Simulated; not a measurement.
# GeH2F+ (singlet): correlated methods under varied settings

Aim: run GeH2F+ (singlet) at one geometry under a spread of methods and options, and see what each costs and gives.

Program: an electronic-structure code, Gaussian basis. Level of theory: the settings change from run to run. These are calculated values, not measurements.

30 further runs of the same task are left out: 16 for a known fault of the program, 5 that didn't finish, 9 set aside as unsound or not needed.

## Step 1: What is computed

The geometry is a PBE0/def2-TZVP stationary point (not a proven minimum) of the parent state, kept for this charge and spin. No spin-orbit coupling is included. The filled d shell of Ge may be among the frozen orbitals whatever the setting's name suggests; the logs give the count.

4 atoms, charge 1, spin multiplicity 1.

Atoms are counted from 1 here; the program's logs count them from 0.

Bond lengths: Ge1–F2 1.745 Å, Ge1–H3 1.549 Å, Ge1–H4 1.549 Å. Angles: F2–Ge1–H3 105.4°, F2–Ge1–H4 105.4°, H3–Ge1–H4 113.3°.

Coordinates:

```csv
atom,x (Å),y (Å),z (Å)
Ge1,-0.03406,0.00000,0.34387
F2,0.05714,0.00000,-1.39903
H3,0.68899,-1.29415,0.79415
H4,0.68899,1.29415,0.79415
```

## Step 2: CCSDT(Q)/B on RHF/STO-3G

File in.yaml:

```yaml
crystal:
  periodic: [false, false, false]
  atoms:
    - {symbol: Ge, position_ang: [-0.034065, 0.000000, 0.343866]}
    - {symbol: F, position_ang: [0.057140, -0.000001, -1.399029]}
    - {symbol: H, position_ang: [0.688990, -1.294147, 0.794154]}
    - {symbol: H, position_ang: [0.688989, 1.294148, 0.794153]}
basis:
  gaussian: {orbitals: STO-3G}
total_charge: 1
magnetization: {spin_polarized: false}
correlation: {method: ccsdt_q_b, electrons: outside_noble_gas}
scf: {omitted_lower_state_checks: [cluster_reference]}
```

Run with:

```console
> dft run in.yaml --threads 1 --pin off --events-out ev --progress --plain --max-ram 2393MiB
```

Log (excerpt; [...] marks lines left out):

```text
Functional definition: HF
  name "HF"
  cite "Fock, Z. Phys. 61, 126 (1930) doi:10.1007/BF01340294"
  parent pbe
[...]
341 factors; integrals over basis functions are off by at most 5.3e-8 eV
[...]
mean field -58522.69661888 eV, -2150.6694326355 hartree, gradient 1.8e-6 eV, S^2 0.000000; 0 other end points of the search recorded, 0 dependent functions left out
15 core orbitals not correlated, not the lowest: weight in the atoms' cores, before any rotation towards them, 0.983 or more for the frozen orbitals, at most 0.011 for the correlated occupied ones
reference -58522.69661888 eV, -2150.6694326355 hartree; 6, 6 occupied and 4, 4 virtual orbitals, 341 factors
second order -1.94515012 eV of doubles, -0.00000000 eV of singles
cycle   1  -2.16216018 eV  change   -2.2e-1 eV  update   1.5e-1
[...]
cycle  18  -2.92701923 eV  change   -5.2e-7 eV  update   1.2e-6
perturbative correction 0.00326533 eV, 0.0001199985 hartree
Total energy: -58525.62037279 eV, -2150.7768786096 hartree
Checks for a lower state left out: cluster_reference
```

It took 0.54 s on 1 thread of Arm Neoverse V2, shared host.

From the report: correlation -2.9238 eV; T1 0.051; largest double amplitude 0.13.

## Step 3: HF/cc-pVDZ

in.yaml, as its differences from that of step 2:

```diff
@@ -8,6 +8,6 @@
 basis:
-  gaussian: {orbitals: STO-3G}
+  gaussian: {orbitals: cc-pVDZ, point_charges: [{charge: -0.50, position_ang: [4.432, -0.857, 0.270]}]}
 total_charge: 1
 magnetization: {spin_polarized: false}
-correlation: {method: ccsdt_q_b, electrons: outside_noble_gas}
-scf: {omitted_lower_state_checks: [cluster_reference]}
+hamiltonian: {xc: hf}
+output: {orbitals: {seedname: orbitals}}
```

Same command.

Log:

```text
Functional definition: HF
  name "HF"
  cite "Fock, Z. Phys. 61, 126 (1930) doi:10.1007/BF01340294"
  parent pbe
  exchange = exact_x
  correlation = 0
542 factors; integrals over basis functions are off by at most 9.1e-4 eV
mean field evaluation 1: about -59195.5117 eV, gradient 6.2e1 eV
mean field evaluation 2: about -59195.5134 eV, gradient 6.2e1 eV
mean field evaluation 4: about -59202.5433 eV, gradient 3.0e0 eV
mean field evaluation 8: about -59202.5837 eV, gradient 2.6e-1 eV
mean field -59202.58438884 eV, -2175.6548473370 hartree, gradient 1.9e-5 eV, S^2 0.000000; 0 other end points of the search recorded, 0 dependent functions left out
reference -59202.58438884 eV, -2175.6548473370 hartree; 21, 21 occupied and 30, 30 virtual orbitals, 542 factors
Total energy: -59202.58438884 eV, -2175.6548473370 hartree
```

Wall time 0.42 s (1 thread of Arm Neoverse V2, shared host).

## Step 4: HF/STO-3G

in.yaml, as its differences from that of step 3:

```diff
@@ -8,3 +8,3 @@
 basis:
-  gaussian: {orbitals: cc-pVDZ, point_charges: [{charge: -0.50, position_ang: [4.432, -0.857, 0.270]}]}
+  gaussian: {orbitals: STO-3G}
 total_charge: 1
```

The command is unchanged.

Log:

```text
Functional definition: HF
  name "HF"
  cite "Fock, Z. Phys. 61, 126 (1930) doi:10.1007/BF01340294"
  parent pbe
  exchange = exact_x
  correlation = 0
277 factors; integrals over basis functions are off by at most 3.0e-5 eV
mean field evaluation 1: about -58517.7642 eV, gradient 2.7e1 eV
mean field evaluation 2: about -58517.7841 eV, gradient 2.7e1 eV
mean field evaluation 4: about -58522.6000 eV, gradient 2.8e0 eV
mean field evaluation 8: about -58522.7004 eV, gradient 3.1e-2 eV
mean field -58522.69651885 eV, -2150.6694289592 hartree, gradient 7.3e-6 eV, S^2 0.000000; 0 other end points of the search recorded, 0 dependent functions left out
reference -58522.69651885 eV, -2150.6694289592 hartree; 21, 21 occupied and 4, 4 virtual orbitals, 277 factors
Total energy: -58522.69651885 eV, -2150.6694289592 hartree
```

Run time: 0.12 s. Hardware: 1 thread of Arm Neoverse V2, shared host.

## Step 5: CCSD(T) on RHF/cc-pVDZ

in.yaml, as its differences from that of step 4:

```diff
@@ -8,6 +8,6 @@
 basis:
-  gaussian: {orbitals: STO-3G}
+  gaussian: {orbitals: cc-pVDZ}
 total_charge: 1
 magnetization: {spin_polarized: false}
-hamiltonian: {xc: hf}
-output: {orbitals: {seedname: orbitals}}
+correlation: {method: ccsd_t, electrons: all}
+scf: {lower_state_search: off}
```

Launched as before.

Log (excerpt; [...] marks lines left out):

```text
Functional definition: HF
  name "HF"
  cite "Fock, Z. Phys. 61, 126 (1930) doi:10.1007/BF01340294"
  parent pbe
[...]
542 factors; integrals over basis functions are off by at most 9.2e-4 eV
[...]
mean field -59200.99553591 eV, -2175.5964580687 hartree, gradient 2.3e-6 eV, S^2 0.000000; 0 other end points of the search recorded, 0 dependent functions left out
reference -59200.99553591 eV, -2175.5964580687 hartree; 21, 21 occupied and 30, 30 virtual orbitals, 542 factors
second order -8.29005519 eV of doubles, -0.00000000 eV of singles
cycle   1  -8.33564016 eV  change   -4.6e-2 eV  update   1.0e-1
[...]
cycle  10  -8.74874222 eV  change   -4.9e-5 eV  update   3.4e-5
perturbative correction -0.22512241 eV, -0.0082730960 hartree
Total energy: -59209.96940054 eV, -2175.9262415110 hartree
Checks for a lower state left out: stability, starts, cluster_reference, orbital_swaps, neighbouring_geometries, increment
```

Wall time 1.5 s (1 thread of Arm Neoverse V2, shared host).

From the report: correlation -8.9739 eV; T1 0.014; largest double amplitude 0.05.

## Step 6: MRCISD+Q(relaxed)(2,3)/6-31G

in.yaml, as its differences from that of step 5:

```diff
@@ -8,6 +8,5 @@
 basis:
-  gaussian: {orbitals: cc-pVDZ}
+  gaussian: {orbitals: 6-31G}
 total_charge: 1
-magnetization: {spin_polarized: false}
-correlation: {method: ccsd_t, electrons: all}
-scf: {lower_state_search: off}
+correlation: {method: fic_mrcisd_q_relaxed, electrons: outside_noble_gas, active_space: {window: {electrons: 2, orbitals: 3}, states: [{multiplicity: 1, weights: [1, 1, 0.5]}, {multiplicity: 3, weights: [1]}]}}
+accuracy: high
```

The command is unchanged.

Log:

```text
Functional definition: HF
  name "HF"
  cite "Fock, Z. Phys. 61, 126 (1930) doi:10.1007/BF01340294"
  parent pbe
  exchange = exact_x
  correlation = 0
737 factors; integrals over basis functions are off by at most 3.6e-9 eV
mean field evaluation 1: about -59184.6243 eV, gradient 6.2e1 eV
mean field evaluation 2: about -59184.6692 eV, gradient 6.2e1 eV
mean field evaluation 4: about -59191.5501 eV, gradient 3.2e0 eV
mean field evaluation 8: about -59191.6046 eV, gradient 5.3e-1 eV
mean field evaluation 16: about -59191.6071 eV, gradient 7.0e-7 eV
mean field -59191.60713112 eV, -2175.2514405562 hartree, gradient 3.0e-8 eV, S^2 0.000000; 0 other end points of the search recorded, 0 dependent functions left out
[... 1 line left out ...]
state -59189.96362551 eV, -2175.1910428390 hartree
state -59187.99783382 eV, -2175.1188013270 hartree
state -59183.18040140 eV, -2174.9417639511 hartree
contracted CI cycle   1: correlation 0.00000000 eV, 0.0000000000 hartree, residual 2.38e1 eV
contracted CI cycle   2: correlation -5.99051460 eV, -0.2201473512 hartree, residual 5.17e0 eV
contracted CI cycle   3: correlation -6.38636222 eV, -0.2346944826 hartree, residual 1.32e0 eV
contracted CI cycle   4: correlation -6.41242287 eV, -0.2356521939 hartree, residual 4.00e-1 eV
contracted CI cycle   5: correlation -6.41501927 eV, -0.2357476098 hartree, residual 1.62e-1 eV
contracted CI cycle   6: correlation -6.41546895 eV, -0.2357641354 hartree, residual 7.73e-2 eV
contracted CI cycle   7: correlation -6.41557968 eV, -0.2357682045 hartree, residual 3.13e-2 eV
contracted CI cycle   8: correlation -6.41559419 eV, -0.2357687379 hartree, residual 1.31e-2 eV
contracted CI cycle   9: correlation -6.41559690 eV, -0.2357688374 hartree, residual 4.43e-3 eV
contracted CI cycle  10: correlation -6.41559721 eV, -0.2357688487 hartree, residual 1.59e-3 eV
contracted CI cycle  11: correlation -6.41559724 eV, -0.2357688500 hartree, residual 5.33e-4 eV
contracted CI cycle  12: correlation -6.41559725 eV, -0.2357688502 hartree, residual 2.09e-4 eV
contracted CI cycle  13: correlation -6.41559725 eV, -0.2357688502 hartree, residual 8.23e-5 eV
contracted CI cycle  14: correlation -6.41559725 eV, -0.2357688502 hartree, residual 3.21e-5 eV
contracted CI cycle  15: correlation -6.41559725 eV, -0.2357688502 hartree, residual 1.27e-5 eV
contracted CI cycle  16: correlation -6.41559725 eV, -0.2357688502 hartree, residual 4.41e-6 eV
contracted CI cycle  17: correlation -6.41559725 eV, -0.2357688502 hartree, residual 1.52e-6 eV
contracted CI cycle  18: correlation -6.41559725 eV, -0.2357688502 hartree, residual 4.72e-7 eV
state -59189.96362551 eV, -2175.1910428390 hartree; corrected -59197.32847615 eV, -2175.4616961080 hartree
contracted CI cycle   1: correlation 0.00000000 eV, 0.0000000000 hartree, residual 2.06e1 eV
contracted CI cycle   2: correlation -4.06719730 eV, -0.1494667440 hartree, residual 4.49e0 eV
contracted CI cycle   3: correlation -4.42267284 eV, -0.1625302291 hartree, residual 1.68e0 eV
contracted CI cycle   4: correlation -4.48297022 eV, -0.1647461171 hartree, residual 8.91e-1 eV
contracted CI cycle   5: correlation -4.50696427 eV, -0.1656278821 hartree, residual 5.76e-1 eV
contracted CI cycle   6: correlation -4.51505621 eV, -0.1659252554 hartree, residual 2.75e-1 eV
contracted CI cycle   7: correlation -4.51639651 eV, -0.1659745104 hartree, residual 8.80e-2 eV
contracted CI cycle   8: correlation -4.51655979 eV, -0.1659805110 hartree, residual 3.84e-2 eV
contracted CI cycle   9: correlation -4.51659524 eV, -0.1659818136 hartree, residual 2.05e-2 eV
contracted CI cycle  10: correlation -4.51660581 eV, -0.1659822022 hartree, residual 9.94e-3 eV
contracted CI cycle  11: correlation -4.51660777 eV, -0.1659822740 hartree, residual 4.03e-3 eV
contracted CI cycle  12: correlation -4.51660806 eV, -0.1659822847 hartree, residual 1.48e-3 eV
contracted CI cycle  13: correlation -4.51660811 eV, -0.1659822866 hartree, residual 7.39e-4 eV
[... 255 lines left out ...]
contracted CI cycle  54: correlation -6.00851019 eV, -0.2208086769 hartree, residual 1.69e-5 eV
contracted CI cycle  55: correlation -6.00851019 eV, -0.2208086769 hartree, residual 1.37e-5 eV
contracted CI cycle  56: correlation -6.00851019 eV, -0.2208086769 hartree, residual 7.56e-6 eV
contracted CI cycle  57: correlation -6.00851019 eV, -0.2208086769 hartree, residual 2.72e-5 eV
contracted CI cycle  58: correlation -6.00851019 eV, -0.2208086769 hartree, residual 6.58e-6 eV
contracted CI cycle  59: correlation -6.00851019 eV, -0.2208086769 hartree, residual 3.93e-6 eV
contracted CI cycle  60: correlation -6.00851019 eV, -0.2208086769 hartree, residual 2.22e-6 eV
contracted CI cycle  61: correlation -6.00851019 eV, -0.2208086769 hartree, residual 1.66e-6 eV
contracted CI cycle  62: correlation -6.00851019 eV, -0.2208086769 hartree, residual 8.70e-6 eV
contracted CI cycle  63: correlation -6.00851019 eV, -0.2208086769 hartree, residual 1.04e-6 eV
contracted CI cycle  64: correlation -6.00851019 eV, -0.2208086769 hartree, residual 5.05e-7 eV
contracted CI cycle  65: correlation -6.00851019 eV, -0.2208086769 hartree, residual 4.23e-7 eV
contracted CI cycle  66: correlation -6.00851019 eV, -0.2208086769 hartree, residual 4.72e-7 eV
contracted CI cycle  67: correlation -6.00851019 eV, -0.2208086769 hartree, residual 7.57e-7 eV
contracted CI cycle  68: correlation -6.00851019 eV, -0.2208086769 hartree, residual 2.63e-7 eV
contracted CI cycle  69: correlation -6.00851019 eV, -0.2208086769 hartree, residual 2.45e-7 eV
contracted CI cycle  70: correlation -6.00851019 eV, -0.2208086769 hartree, residual 1.73e-7 eV
contracted CI cycle  71: correlation -6.00851019 eV, -0.2208086769 hartree, residual 1.81e-7 eV
contracted CI cycle  72: correlation -6.00851019 eV, -0.2208086769 hartree, residual 3.98e-7 eV
contracted CI cycle  73: correlation -6.00851019 eV, -0.2208086769 hartree, residual 9.18e-8 eV
contracted CI cycle  74: correlation -6.00851019 eV, -0.2208086769 hartree, residual 3.99e-8 eV
contracted CI cycle  75: correlation -6.00851019 eV, -0.2208086769 hartree, residual 3.22e-8 eV
contracted CI cycle  76: correlation -6.00851019 eV, -0.2208086769 hartree, residual 4.52e-8 eV
contracted CI cycle  77: correlation -6.00851019 eV, -0.2208086769 hartree, residual 3.58e-8 eV
contracted CI cycle  78: correlation -6.00851019 eV, -0.2208086769 hartree, residual 1.39e-8 eV
state -59181.61524527 eV, -2174.8842455241 hartree; corrected -59189.25585241 eV, -2175.1650326576 hartree
state -59188.19233179 eV, -2175.1259489955 hartree
contracted CI cycle   1: correlation 0.00000000 eV, 0.0000000000 hartree, residual 2.24e1 eV
contracted CI cycle   2: correlation -4.81757373 eV, -0.1770425693 hartree, residual 4.18e0 eV
contracted CI cycle   3: correlation -5.12750597 eV, -0.1884323688 hartree, residual 1.68e0 eV
contracted CI cycle   4: correlation -5.17224558 eV, -0.1900765194 hartree, residual 4.56e-1 eV
contracted CI cycle   5: correlation -5.17863291 eV, -0.1903112492 hartree, residual 2.63e-1 eV
contracted CI cycle   6: correlation -5.18069120 eV, -0.1903868899 hartree, residual 1.57e-1 eV
contracted CI cycle   7: correlation -5.18125520 eV, -0.1904076167 hartree, residual 6.20e-2 eV
contracted CI cycle   8: correlation -5.18133743 eV, -0.1904106384 hartree, residual 2.47e-2 eV
contracted CI cycle   9: correlation -5.18134945 eV, -0.1904110801 hartree, residual 8.48e-3 eV
contracted CI cycle  10: correlation -5.18135087 eV, -0.1904111324 hartree, residual 3.15e-3 eV
contracted CI cycle  11: correlation -5.18135107 eV, -0.1904111397 hartree, residual 1.17e-3 eV
contracted CI cycle  12: correlation -5.18135109 eV, -0.1904111407 hartree, residual 4.10e-4 eV
contracted CI cycle  13: correlation -5.18135110 eV, -0.1904111408 hartree, residual 1.48e-4 eV
contracted CI cycle  14: correlation -5.18135110 eV, -0.1904111408 hartree, residual 5.11e-5 eV
contracted CI cycle  15: correlation -5.18135110 eV, -0.1904111408 hartree, residual 1.89e-5 eV
contracted CI cycle  16: correlation -5.18135110 eV, -0.1904111408 hartree, residual 5.99e-6 eV
state -59188.19233179 eV, -2175.1259489955 hartree; corrected -59193.86109779 eV, -2175.3342723037 hartree
state -59191.38188523 eV, -2175.2431629225 hartree; corrected -59197.08569082 eV, -2175.4527739117 hartree
state -59186.97791535 eV, -2175.0813200147 hartree; corrected -59193.21221831 eV, -2175.3104264225 hartree
state -59181.61524527 eV, -2174.8842455241 hartree; corrected -59189.25585241 eV, -2175.1650326576 hartree
state -59188.19233179 eV, -2175.1259489955 hartree; corrected -59193.86109779 eV, -2175.3342723037 hartree
WARN: the results are in doubt because another end's mean lies 0.137 eV lower, and its corrected mean 0.183 eV higher
Total energy: -59193.93912375 eV, -2175.3371397048 hartree
In doubt: another end's mean lies 0.137 eV lower, and its corrected mean 0.183 eV higher
```

It took 7.5 s on 1 thread of Arm Neoverse V2, shared host.

From the report: 5 determinants; active occupations (of the averaged states) 1.28, 0.57, 0.14. The program marks this result as in doubt; its last lines say why.

## Step 7: BCCD on RHF/def2-SVPD

File in.yaml:

```yaml
crystal:
  periodic: [false, false, false]
  atoms:
    - {symbol: Ge, position_ang: [-0.034065, 0.000000, 0.343866]}
    - {symbol: F, position_ang: [0.057140, -0.000001, -1.399029]}
    - {symbol: H, position_ang: [0.688990, -1.294147, 0.794154]}
    - {symbol: H, position_ang: [0.688989, 1.294148, 0.794153]}
basis:
  gaussian: {orbitals: def2-SVPD}
total_charge: 1
magnetization: {spin_polarized: false}
hamiltonian: {pseudopotentials: {relativity: none}}
correlation: {method: bccd, electrons: outside_noble_gas}
accuracy: high
scf: {lower_state_search: full}
output: {forces: true}
```

The command is unchanged.

Log (excerpt; [...] marks lines left out):

```text
Functional definition: HF
  name "HF"
  cite "Fock, Z. Phys. 61, 126 (1930) doi:10.1007/BF01340294"
  parent pbe
[...]
1491 factors; integrals over basis functions are off by at most 4.5e-9 eV
[...]
mean field -59192.66709156 eV, -2175.2903933842 hartree, gradient 8.1e-8 eV, S^2 0.000000; 0 other end points of the search recorded, 0 dependent functions left out
15 core orbitals not correlated: weight in the atoms' cores, before any rotation towards them, 0.983 or more for the frozen orbitals, at most 0.020 for the correlated occupied ones
reference -59192.66709156 eV, -2175.2903933842 hartree; 6, 6 occupied and 56, 56 virtual orbitals, 1491 factors
second order -7.80098729 eV of doubles, -0.00000000 eV of singles
cycle   1  -7.83490759 eV  change   -3.4e-2 eV  update   1.0e-1
[...]
cycle  24  -8.21959767 eV  change    1.2e-9 eV  update  9.8e-10
[...]
Total energy: -59200.88668923 eV, -2175.5924580271 hartree
Atom 0 at    -0.034065     0.000000     0.343866 Å, force     3.230748     0.000000    -1.983843 eV/Å
Atom 1 at     0.057140    -0.000001    -1.399029 Å, force    -0.914220     0.000000     1.399292 eV/Å
Atom 2 at     0.688990    -1.294147     0.794154 Å, force    -1.158264    -0.436960     0.292276 eV/Å
Atom 3 at     0.688989     1.294148     0.794153 Å, force    -1.158265     0.436959     0.292275 eV/Å
Dipole moment:    -0.176063     0.000000     0.838542 e Å
```

Wall time 16 s (1 thread of Arm Neoverse V2, shared host); peak memory 0.48 GiB.

From the report: correlation -8.2196 eV; largest double amplitude 0.05.

## Step 8: The runs in one table

 † marks a result that the program doubts.

```csv
level,correlated,functions,energy (eV),time
CCSDT(Q)/B on RHF/STO-3G,outside noble gas,25,-58525.6204,0.54 s
HF/cc-pVDZ (beside a point charge),,51,-59202.5844,0.42 s
HF/STO-3G,,25,-58522.6965,0.12 s
CCSD(T) on RHF/cc-pVDZ,all,51,-59209.9694,1.5 s
"MRCISD+Q(relaxed)(2,3)/6-31G (mean of several states) †",outside noble gas,42,-59193.9391,7.5 s
BCCD on RHF/def2-SVPD,outside noble gas,77,-59200.8867,16 s
```

## Step 9: Summary of results

| quantity | value |
| --- | --- |
| runs | 6 |
| quickest | HF/STO-3G, 0.12 s |
| slowest | BCCD on RHF/def2-SVPD, 16 s |

What this shows: Total energies in different bases, with other cores or another treatment of relativity can't be set against each other. BCCD on RHF/def2-SVPD took 134 times as long as HF/STO-3G; the jobs differ in more than the method.
